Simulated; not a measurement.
# AlGaH (quartet): correlated methods under varied settings at a displaced geometry (v1)

What do other methods and options give for AlGaH (quartet) at this geometry, and how long do they take?

The runs use an electronic-structure code, Gaussian basis; the settings change from run to run.

22 further runs of the same task are left out: 4 for a known fault of the program, 10 that didn't finish, 8 set aside as unsound or not needed. Runs told in other sessions of the task aren't counted.

### Step 1. The geometry

The geometry is a PBE0/def2-TZVP stationary point (not a proven minimum) with its atoms shifted at random (size 0.040 Å). No spin-orbit coupling is included. The filled d shell of Ga may be among the frozen orbitals whatever the setting's name suggests.

3 atoms, charge 0, spin multiplicity 4.

Atoms are counted from 1 here; the program's logs count them from 0.

Bond lengths: Al1–Ga2 2.355 Å, Al1–H3 1.529 Å. Angles: Ga2–Al1–H3 177.9°.

As a file:

```xyz
3

Al   -0.01543   -0.00901    0.27554
Ga   -0.01627   -0.02515   -2.07921
H     0.03170    0.03416    1.80367
```

### Step 2. BCCD on UHF/STO-3G

Input file in.yaml:

```yaml
crystal:
  periodic: [false, false, false]
  atoms:
    - {symbol: Al, position_ang: [-0.015433, -0.009008, 0.275540]}
    - {symbol: Ga, position_ang: [-0.016266, -0.025151, -2.079213]}
    - {symbol: H, position_ang: [0.031698, 0.034159, 1.803673]}
basis:
  gaussian: {orbitals: STO-3G, fitting: {mean_field: def2-universal-jkfit}}
magnetization: {spin_polarized: true, initial_magnetization: 3}
correlation: {method: bccd, electrons: outside_noble_gas}
accuracy: high
```

Command:

```sh
$ dft run in.yaml --threads 1 --pin off --events-out ev --progress --plain --max-ram 2393MiB
```

The log of the run (excerpt; [...] marks lines left out):

```text
Functional definition: HF
  name "HF"
  cite "Fock, Z. Phys. 61, 126 (1930) doi:10.1007/BF01340294"
  parent pbe
[...]
412 factors; integrals over basis functions are off by at most 1.6e-2 eV
[...]
mean field -58247.69230767 eV, -2140.5632106029 hartree, gradient 3.4e-8 eV, S^2 3.758079; 30 other end points of the search recorded, 0 dependent functions left out
determinant -58247.69230767 eV, -2140.5632106029 hartree, with singles and doubles -58248.69809046 eV, -2140.6001724389 hartree
determinant -58247.58231894 eV, -2140.5591685916 hartree, with singles and doubles -58248.52531384 eV, -2140.5938230150 hartree
determinant -58247.54106062 eV, -2140.5576523766 hartree, with singles and doubles -58248.41192098 eV, -2140.5896559043 hartree
determinant -58245.58733088 eV, -2140.4858541328 hartree, with singles and doubles -58246.86440108 eV, -2140.5327855968 hartree
determinant -58245.58721626 eV, -2140.4858499207 hartree, with singles and doubles -58246.83309813 eV, -2140.5316352348 hartree
determinant -58245.57293207 eV, -2140.4853249863 hartree, with singles and doubles -58246.62522248 eV, -2140.5239959455 hartree
determinant -58245.57278998 eV, -2140.4853197647 hartree, with singles and doubles -58246.62532433 eV, -2140.5239996884 hartree
determinant -58245.46072050 eV, -2140.4812012873 hartree, with singles and doubles -58246.49198187 eV, -2140.5190994434 hartree
determinant -58245.46043479 eV, -2140.4811907873 hartree, with singles and doubles -58246.49254345 eV, -2140.5191200812 hartree
determinant -58245.34306846 eV, -2140.4768776545 hartree, with singles and doubles -58246.53575107 eV, -2140.5207079318 hartree
determinant -58245.34268102 eV, -2140.4768634162 hartree, with singles and doubles -58246.36392903 eV, -2140.5143935882 hartree
determinant -58245.27176427 eV, -2140.4742572739 hartree, with singles and doubles -58246.56208072 eV, -2140.5216755288 hartree
determinant -58245.27143637 eV, -2140.4742452238 hartree, with singles and doubles -58246.52627986 eV, -2140.5203598714 hartree
determinant -58247.69230767 eV, -2140.5632106029 hartree, with singles and doubles -58248.69825608 eV, -2140.6001785253 hartree
determinant -58247.58231894 eV, -2140.5591685916 hartree, with singles and doubles -58248.52504578 eV, -2140.5938131640 hartree
determinant -58247.54106062 eV, -2140.5576523766 hartree, with singles and doubles -58248.41195291 eV, -2140.5896570779 hartree
19 core orbitals not correlated, not the lowest: weight in the atoms' cores, before any rotation towards them, 0.003 or more for the frozen orbitals, at most 0.006 for the correlated occupied ones
reference -58247.69230767 eV, -2140.5632106029 hartree; 5, 2 occupied and 4, 7 virtual orbitals, 412 factors
second order -0.67584867 eV of doubles, -0.00000000 eV of singles
cycle   1  -1.00385642 eV  change    2.1e-3 eV  update   6.3e-3
[...]
cycle  17  -1.00092448 eV  change   1.7e-10 eV  update  4.7e-10
Total energy: -58248.69323215 eV, -2140.5999938990 hartree
```

Run time: 9.5 s. Hardware: 1 thread of Arm Neoverse V1, shared host.

From the report: ⟨S²⟩ of the determinant 3.758 (pure quartet: 3.75); correlation -1.0009 eV; largest double amplitude 0.05.

### Step 3. BCCD(T) on UHF/cc-pVDZ

Input file in.yaml:

```yaml
crystal:
  periodic: [false, false, false]
  atoms:
    - {symbol: Al, position_ang: [-0.015433, -0.009008, 0.275540]}
    - {symbol: Ga, position_ang: [-0.016266, -0.025151, -2.079213]}
    - {symbol: H, position_ang: [0.031698, 0.034159, 1.803673]}
basis:
  gaussian: {orbitals: cc-pVDZ}
magnetization: {spin_polarized: true, initial_magnetization: 3}
correlation: {method: bccd_t, electrons: valence}
output: {forces: true}
```

Same command.

The log of the run (excerpt; [...] marks lines left out):

```text
Functional definition: HF
  name "HF"
  cite "Fock, Z. Phys. 61, 126 (1930) doi:10.1007/BF01340294"
  parent pbe
[...]
548 factors; integrals over basis functions are off by at most 1.1e-3 eV
[...]
mean field -58930.37365473 eV, -2165.6512873695 hartree, gradient 7.9e-6 eV, S^2 3.772788; 5 other end points of the search recorded, 0 dependent functions left out
determinant -58930.37365473 eV, -2165.6512873695 hartree, with singles and doubles -58933.83154377 eV, -2165.7783624477 hartree
determinant -58928.29561145 eV, -2165.5749206875 hartree, with singles and doubles -58931.43500460 eV, -2165.6902912578 hartree
determinant -58928.28833955 eV, -2165.5746534502 hartree, with singles and doubles -58931.42829783 eV, -2165.6900447884 hartree
determinant -58927.43426106 eV, -2165.5432666444 hartree, with singles and doubles -58931.04360035 eV, -2165.6759074170 hartree
14 core orbitals not correlated: weight in the atoms' cores, before any rotation towards them, 1.000 or more for the frozen orbitals, at most 0.000 for the correlated occupied ones
reference -58930.37365473 eV, -2165.6512873695 hartree; 10, 7 occupied and 26, 29 virtual orbitals, 548 factors
second order -2.75929826 eV of doubles, -0.00000000 eV of singles
cycle   1  -3.45037585 eV  change    7.5e-3 eV  update   5.8e-3
[...]
cycle  12  -3.44924477 eV  change    3.7e-9 eV  update   4.1e-7
perturbative correction -0.16868897 eV, -0.0061992054 hartree
[...]
Total energy: -58933.99158848 eV, -2165.7842439823 hartree
Atom 0 at    -0.015433    -0.009008     0.275540 Å, force    -0.005806    -0.007786    -0.561823 eV/Å
Atom 1 at    -0.016266    -0.025151    -2.079213 Å, force    -0.007961    -0.007418    -0.277367 eV/Å
Atom 2 at     0.031698     0.034159     1.803673 Å, force     0.013767     0.015205     0.839189 eV/Å
Dipole moment:    -0.000794    -0.000580    -0.003434 e Å
```

Wall time 9.5 s (1 thread of Arm Neoverse V1, shared host).

From the report: ⟨S²⟩ of the determinant 3.773 (pure quartet: 3.75); correlation -3.6179 eV; largest double amplitude 0.08.

### Step 4. BCCD on UHF/cc-pVDZ

in.yaml: that of step 3 with these lines changed.

```diff
@@ -7,5 +7,6 @@
 basis:
-  gaussian: {orbitals: cc-pVDZ}
+  gaussian: {orbitals: cc-pVDZ, fitting: {mean_field: def2-universal-jkfit}}
 magnetization: {spin_polarized: true, initial_magnetization: 3}
-correlation: {method: bccd_t, electrons: valence}
-output: {forces: true}
+correlation: {method: bccd, electrons: outside_noble_gas}
+accuracy: high
+scf: {lower_state_search: off}
```

Launched as before.

The log of the run (excerpt; [...] marks lines left out):

```text
Functional definition: HF
  name "HF"
  cite "Fock, Z. Phys. 61, 126 (1930) doi:10.1007/BF01340294"
  parent pbe
[...]
412 factors; integrals over basis functions are off by at most 3.6e-1 eV
[...]
mean field -58930.37100590 eV, -2165.6511900265 hartree, gradient 1.8e-8 eV, S^2 3.772789; 0 other end points of the search recorded, 0 dependent functions left out
19 core orbitals not correlated: weight in the atoms' cores, before any rotation towards them, 0.999 or more for the frozen orbitals, at most 0.000 for the correlated occupied ones
reference -58930.37100590 eV, -2165.6511900265 hartree; 5, 2 occupied and 26, 29 virtual orbitals, 412 factors
second order -2.26264873 eV of doubles, -0.00000000 eV of singles
cycle   1  -2.75261602 eV  change   -4.9e-1 eV  update   7.1e-2
[...]
cycle  25  -2.95603447 eV  change  -1.3e-10 eV  update  4.2e-10
Total energy: -58933.32704036 eV, -2165.7598222896 hartree
Checks for a lower state left out: stability, starts, cluster_reference, orbital_swaps, neighbouring_geometries, increment
```

Run time: 0.99 s. Hardware: 1 thread of Arm Neoverse V1, shared host.

From the report: ⟨S²⟩ of the determinant 3.773 (pure quartet: 3.75); correlation -2.9560 eV; largest double amplitude 0.08.

### Step 5. BCCD on ROHF/6-31G*

Input file in.yaml:

```yaml
crystal:
  periodic: [false, false, false]
  atoms:
    - {symbol: Al, position_ang: [-0.015433, -0.009008, 0.275540]}
    - {symbol: Ga, position_ang: [-0.016266, -0.025151, -2.079213]}
    - {symbol: H, position_ang: [0.031698, 0.034159, 1.803673]}
basis:
  gaussian: {orbitals: "6-31G*"}
magnetization: {spin_polarized: false, initial_magnetization: 3}
correlation: {method: bccd, electrons: outside_noble_gas}
scf: {lower_state_search: full}
output: {forces: true}
```

The command is unchanged.

The log of the run (excerpt; [...] marks lines left out):

```text
Functional definition: HF
  name "HF"
  cite "Fock, Z. Phys. 61, 126 (1930) doi:10.1007/BF01340294"
  parent pbe
[...]
508 factors; integrals over basis functions are off by at most 6.7e-4 eV
[...]
mean field -58923.06580163 eV, -2165.3827287215 hartree, gradient 1.9e-6 eV, S^2 3.750000; 9 other end points of the search recorded, 0 dependent functions left out
[...]
determinant -58923.06580163 eV, -2165.3827287215 hartree, with singles and doubles -58925.83204039 eV, -2165.4843861209 hartree
determinant -58920.99941913 eV, -2165.3067905650 hartree, with singles and doubles -58923.48651318 eV, -2165.3981895857 hartree
determinant -58920.98764980 eV, -2165.3063580504 hartree, with singles and doubles -58923.47991860 eV, -2165.3979472395 hartree
19 core orbitals not correlated: weight in the atoms' cores, before any rotation towards them, 0.999 or more for the frozen orbitals, at most 0.000 for the correlated occupied ones
reference -58923.06580163 eV, -2165.3827287215 hartree; 5, 2 occupied and 32, 35 virtual orbitals, 508 factors
second order -2.12973657 eV of doubles, -0.04604537 eV of singles
cycle   1  -2.76914880 eV  change   -8.8e-2 eV  update   1.9e-2
[...]
cycle  13  -2.77972072 eV  change    2.7e-7 eV  update   4.5e-7
[...]
Total energy: -58925.84552236 eV, -2165.4848815739 hartree
Atom 0 at    -0.015433    -0.009008     0.275540 Å, force    -0.015044    -0.016025    -0.827724 eV/Å
Atom 1 at    -0.016266    -0.025151    -2.079213 Å, force    -0.005829    -0.005001    -0.137852 eV/Å
Atom 2 at     0.031698     0.034159     1.803673 Å, force     0.020873     0.021026     0.965576 eV/Å
Dipole moment:     0.000407     0.000479     0.029288 e Å
```

Run time: 6.5 s. Hardware: 1 thread of Arm Neoverse V1, shared host.

From the report: correlation -2.7797 eV; largest double amplitude 0.08.

### Step 6. CISD/cc-pVTZ

Input file in.yaml:

```yaml
crystal:
  periodic: [false, false, false]
  atoms:
    - {symbol: Al, position_ang: [-0.015433, -0.009008, 0.275540]}
    - {symbol: Ga, position_ang: [-0.016266, -0.025151, -2.079213]}
    - {symbol: H, position_ang: [0.031698, 0.034159, 1.803673]}
basis:
  gaussian: {orbitals: cc-pVTZ}
magnetization: {spin_polarized: false, initial_magnetization: 3}
correlation: {active_space: {ras: {orbitals: [2, 3, 67], electrons: 7, max_holes: 2, max_particles: 2}, fixed_orbitals: true}}
```

Same command.

The log of the run:

```text
Functional definition: HF
  name "HF"
  cite "Fock, Z. Phys. 61, 126 (1930) doi:10.1007/BF01340294"
  parent pbe
  exchange = exact_x
  correlation = 0
584 factors; integrals over basis functions are off by at most 1.2e-3 eV
mean field evaluation 1: about -58931.4426 eV, gradient 6.9e0 eV
mean field evaluation 2: about -58931.4442 eV, gradient 6.9e0 eV
mean field evaluation 4: about -58932.3375 eV, gradient 1.9e0 eV
mean field evaluation 8: about -58932.3791 eV, gradient 3.3e-1 eV
mean field evaluation 16: about -58932.3911 eV, gradient 9.9e-7 eV
mean field -58932.39112903 eV, -2165.7254281825 hartree, gradient 1.0e-6 eV, S^2 3.750000; 2 other end points of the search recorded, 0 dependent functions left out
reference -58932.39112903 eV, -2165.7254281825 hartree; 24, 21 occupied and 67, 70 virtual orbitals, 584 factors
state -58935.75874907 eV, -2165.8491859362 hartree
Total energy: -58935.75874907 eV, -2165.8491859362 hartree
```

It took 15 s on 1 thread of Arm Neoverse V1, shared host; peak memory 0.25 GiB.

From the report: 128,320 determinants.

### Step 7. MP2 on UHF/cc-pVDZ

Input file in.yaml:

```yaml
crystal:
  periodic: [false, false, false]
  atoms:
    - {symbol: Al, position_ang: [-0.015433, -0.009008, 0.275540]}
    - {symbol: Ga, position_ang: [-0.016266, -0.025151, -2.079213]}
    - {symbol: H, position_ang: [0.031698, 0.034159, 1.803673]}
basis:
  gaussian: {orbitals: cc-pVDZ, fitting: {mean_field: def2-universal-jkfit}}
magnetization: {spin_polarized: true, initial_magnetization: 3}
correlation: {method: mp2, electrons: outside_noble_gas}
accuracy: high
```

Launched as before.

The log of the run:

```text
Functional definition: HF
  name "HF"
  cite "Fock, Z. Phys. 61, 126 (1930) doi:10.1007/BF01340294"
  parent pbe
  exchange = exact_x
  correlation = 0
412 factors; integrals over basis functions are off by at most 3.6e-1 eV
mean field evaluation 1: about -58929.4173 eV, gradient 6.1e0 eV
mean field evaluation 2: about -58930.1190 eV, gradient 2.8e0 eV
mean field evaluation 4: about -58930.3460 eV, gradient 6.5e-1 eV
mean field evaluation 8: about -58930.3710 eV, gradient 4.3e-6 eV
mean field evaluation 16: about -58930.3528 eV, gradient 4.7e-1 eV
mean field -58930.37100590 eV, -2165.6511900265 hartree, gradient 1.8e-8 eV, S^2 3.772789; 2 other end points of the search recorded, 0 dependent functions left out
19 core orbitals not correlated: weight in the atoms' cores, before any rotation towards them, 0.999 or more for the frozen orbitals, at most 0.000 for the correlated occupied ones
reference -58930.37100590 eV, -2165.6511900265 hartree; 5, 2 occupied and 26, 29 virtual orbitals, 412 factors
second order -2.26264873 eV of doubles, -0.00000000 eV of singles
Total energy: -58932.63365462 eV, -2165.7343408335 hartree
```

Wall time 0.69 s (1 thread of Arm Neoverse V1, shared host).

From the report: ⟨S²⟩ of the determinant 3.773 (pure quartet: 3.75).

### Step 8. NEVPT2(5,8)/6-31G

Input file in.yaml:

```yaml
crystal:
  periodic: [false, false, false]
  atoms:
    - {symbol: Al, position_ang: [-0.015433, -0.009008, 0.275540]}
    - {symbol: Ga, position_ang: [-0.016266, -0.025151, -2.079213]}
    - {symbol: H, position_ang: [0.031698, 0.034159, 1.803673]}
basis:
  gaussian: {orbitals: 6-31G}
magnetization: {spin_polarized: false, initial_magnetization: 3}
correlation: {method: sc_nevpt2, electrons: outside_noble_gas, active_space: {window: {electrons: 5, orbitals: 8}}}
output: {forces: true}
```

The command is unchanged.

The log of the run (excerpt; [...] marks lines left out):

```text
Functional definition: HF
  name "HF"
  cite "Fock, Z. Phys. 61, 126 (1930) doi:10.1007/BF01340294"
  parent pbe
[...]
420 factors; integrals over basis functions are off by at most 1.4e-4 eV
[...]
mean field -58921.34816496 eV, -2165.3196067382 hartree, gradient 1.6e-6 eV, S^2 3.750000; 4 other end points of the search recorded, 0 dependent functions left out
reference -58921.34816496 eV, -2165.3196067382 hartree; 24, 21 occupied and 20, 23 virtual orbitals, 420 factors
state -58922.39642031 eV, -2165.3581294115 hartree
state -58922.39642031 eV, -2165.3581294115 hartree; corrected -58923.05905378 eV, -2165.3824807426 hartree
state -58922.39168102 eV, -2165.3579552459 hartree
state -58922.39168102 eV, -2165.3579552459 hartree; corrected -58923.04742331 eV, -2165.3820533307 hartree
state -58922.39642031 eV, -2165.3581294115 hartree; corrected -58923.05905378 eV, -2165.3824807426 hartree
the orbitals are reached from a further start. From the first start the search ends at -58922.39166161 eV, -2165.3579545326 hartree
[...]
WARN: the results are in doubt because close orbitals or states may skew the forces
Total energy: -58923.05905378 eV, -2165.3824807426 hartree
Atom 0 at    -0.015433    -0.009008     0.275540 Å, force    -0.019069    -0.015988    -0.394740 eV/Å
Atom 1 at    -0.016266    -0.025151    -2.079213 Å, force    -0.005471    -0.008217    -0.662583 eV/Å
Atom 2 at     0.031698     0.034159     1.803673 Å, force     0.024540     0.024205     1.057323 eV/Å
Dipole moment:    -0.001865    -0.002161    -0.129060 e Å
In doubt: close orbitals or states may skew the forces
```

Wall time 7 s (1 thread of Arm Neoverse V1, shared host).

From the report: 300 determinants; active occupations 1.95, 1.00, 0.98, 0.98, 0.03, 0.03, 0.02, 0.01. Mind the lines of doubt at the end of the log.

### Step 9. HF (ROHF)/STO-3G

Input file in.yaml:

```yaml
crystal:
  periodic: [false, false, false]
  atoms:
    - {symbol: Al, position_ang: [-0.015433, -0.009008, 0.275540]}
    - {symbol: Ga, position_ang: [-0.016266, -0.025151, -2.079213]}
    - {symbol: H, position_ang: [0.031698, 0.034159, 1.803673]}
basis:
  gaussian: {orbitals: STO-3G}
magnetization: {spin_polarized: false, initial_magnetization: 3}
hamiltonian: {xc: hf}
scf: {lower_state_search: light}
output: {forces: true, orbitals: {seedname: orbitals}}
```

Same command.

The log of the run (excerpt; [...] marks lines left out):

```text
Functional definition: HF
  name "HF"
  cite "Fock, Z. Phys. 61, 126 (1930) doi:10.1007/BF01340294"
  parent pbe
[...]
275 factors; integrals over basis functions are off by at most 1.3e-4 eV
[...]
mean field -58247.63524261 eV, -2140.5611135006 hartree, gradient 2.0e-6 eV, S^2 3.750000; 3 other end points of the search recorded, 0 dependent functions left out
[...]
reference -58247.63524261 eV, -2140.5611135006 hartree; 24, 21 occupied and 4, 7 virtual orbitals, 275 factors
Total energy: -58247.63524261 eV, -2140.5611135006 hartree
Atom 0 at    -0.015433    -0.009008     0.275540 Å, force     0.055616     0.045378     0.961657 eV/Å
Atom 1 at    -0.016266    -0.025151    -2.079213 Å, force    -0.011468    -0.008717    -0.101370 eV/Å
Atom 2 at     0.031698     0.034159     1.803673 Å, force    -0.044148    -0.036661    -0.860287 eV/Å
Dipole moment:    -0.013534    -0.000128     1.417915 e Å
```

It took 1.1 s on 1 thread of Arm Neoverse V1, shared host.

### Step 10. MRCISD+Q(5,8)/6-31G

Input file in.yaml:

```yaml
crystal:
  periodic: [false, false, false]
  atoms:
    - {symbol: Al, position_ang: [-0.015433, -0.009008, 0.275540]}
    - {symbol: Ga, position_ang: [-0.016266, -0.025151, -2.079213]}
    - {symbol: H, position_ang: [0.031698, 0.034159, 1.803673]}
basis:
  gaussian: {orbitals: 6-31G}
magnetization: {spin_polarized: false, initial_magnetization: 3}
correlation: {method: fic_mrcisd_q, electrons: outside_noble_gas, active_space: {window: {electrons: 5, orbitals: 8}}}
scf: {lower_state_search: off}
```

Same command.

The log of the run (excerpt; [...] marks lines left out):

```text
Functional definition: HF
  name "HF"
  cite "Fock, Z. Phys. 61, 126 (1930) doi:10.1007/BF01340294"
  parent pbe
[...]
420 factors; integrals over basis functions are off by at most 1.4e-4 eV
[...]
mean field -58921.34816496 eV, -2165.3196067382 hartree, gradient 1.6e-6 eV, S^2 3.750000; 0 other end points of the search recorded, 0 dependent functions left out
reference -58921.34816496 eV, -2165.3196067382 hartree; 24, 21 occupied and 20, 23 virtual orbitals, 420 factors
state -58922.39642031 eV, -2165.3581294115 hartree
contracted CI cycle   1: correlation 0.00000000 eV, 0.0000000000 hartree, residual 5.95e0 eV
contracted CI cycle   2: correlation -0.88864855 eV, -0.0326572319 hartree, residual 1.38e0 eV
contracted CI cycle   3: correlation -0.94416553 eV, -0.0346974433 hartree, residual 4.45e-1 eV
contracted CI cycle   4: correlation -0.94956772 eV, -0.0348959700 hartree, residual 1.38e-1 eV
contracted CI cycle   5: correlation -0.95008961 eV, -0.0349151493 hartree, residual 4.66e-2 eV
contracted CI cycle   6: correlation -0.95015896 eV, -0.0349176977 hartree, residual 1.86e-2 eV
contracted CI cycle   7: correlation -0.95017119 eV, -0.0349181472 hartree, residual 7.61e-3 eV
contracted CI cycle   8: correlation -0.95017288 eV, -0.0349182092 hartree, residual 2.66e-3 eV
contracted CI cycle   9: correlation -0.95017305 eV, -0.0349182157 hartree, residual 7.94e-4 eV
state -58922.39642031 eV, -2165.3581294115 hartree; corrected -58923.38231316 eV, -2165.3943603057 hartree
Total energy: -58923.38231316 eV, -2165.3943603057 hartree
Checks for a lower state left out: stability, starts, cluster_reference, orbital_swaps, neighbouring_geometries, increment
```

It took 3 s on 1 thread of Arm Neoverse V1, shared host.

From the report: 300 determinants; active occupations 1.95, 1.00, 0.98, 0.98, 0.03, 0.03, 0.02, 0.01.

### Step 11. The runs in one table

Where basis and cores are those of an earlier UCCSDT(Q)/cc-pVTZ run (-58936.1131 eV), and the records show the same count of frozen orbitals and kind of state, the miss against it is given; a blank cell means that this couldn't be shown. † marks a result that the program doubts.

```csv
level,correlated,functions,energy (eV),from UCCSDT(Q) (meV),time
BCCD on UHF/STO-3G,outside noble gas,28,-58248.6932,,9.5 s
BCCD(T) on UHF/cc-pVDZ,valence,50,-58933.9916,,9.5 s
BCCD on UHF/cc-pVDZ,outside noble gas,50,-58933.3270,,0.99 s
BCCD on ROHF/6-31G*,outside noble gas,56,-58925.8455,,6.5 s
CISD/cc-pVTZ,outside noble gas,91,-58935.7587,354.4,15 s
MP2 on UHF/cc-pVDZ,outside noble gas,50,-58932.6337,,0.69 s
"NEVPT2(5,8)/6-31G †",outside noble gas,44,-58923.0591,,7 s
HF (ROHF)/STO-3G,,28,-58247.6352,,1.1 s
"MRCISD+Q(5,8)/6-31G",outside noble gas,44,-58923.3823,,3 s
```

### Step 12. Results

| quantity | value |
| --- | --- |
| runs | 9 |
| quickest | MP2 on UHF/cc-pVDZ, 0.69 s |
| slowest | CISD/cc-pVTZ, 15 s |

In words: Total energies in different bases, with other cores or another treatment of relativity can't be set against each other. «valence» and «outside noble gas» are the program's key words; the logs give how many orbitals each freezes, and for Ga to Kr the 3d shell needn't follow the word's plain sense. CISD/cc-pVTZ took 21 times as long as MP2 on UHF/cc-pVDZ; the jobs differ in more than the method.
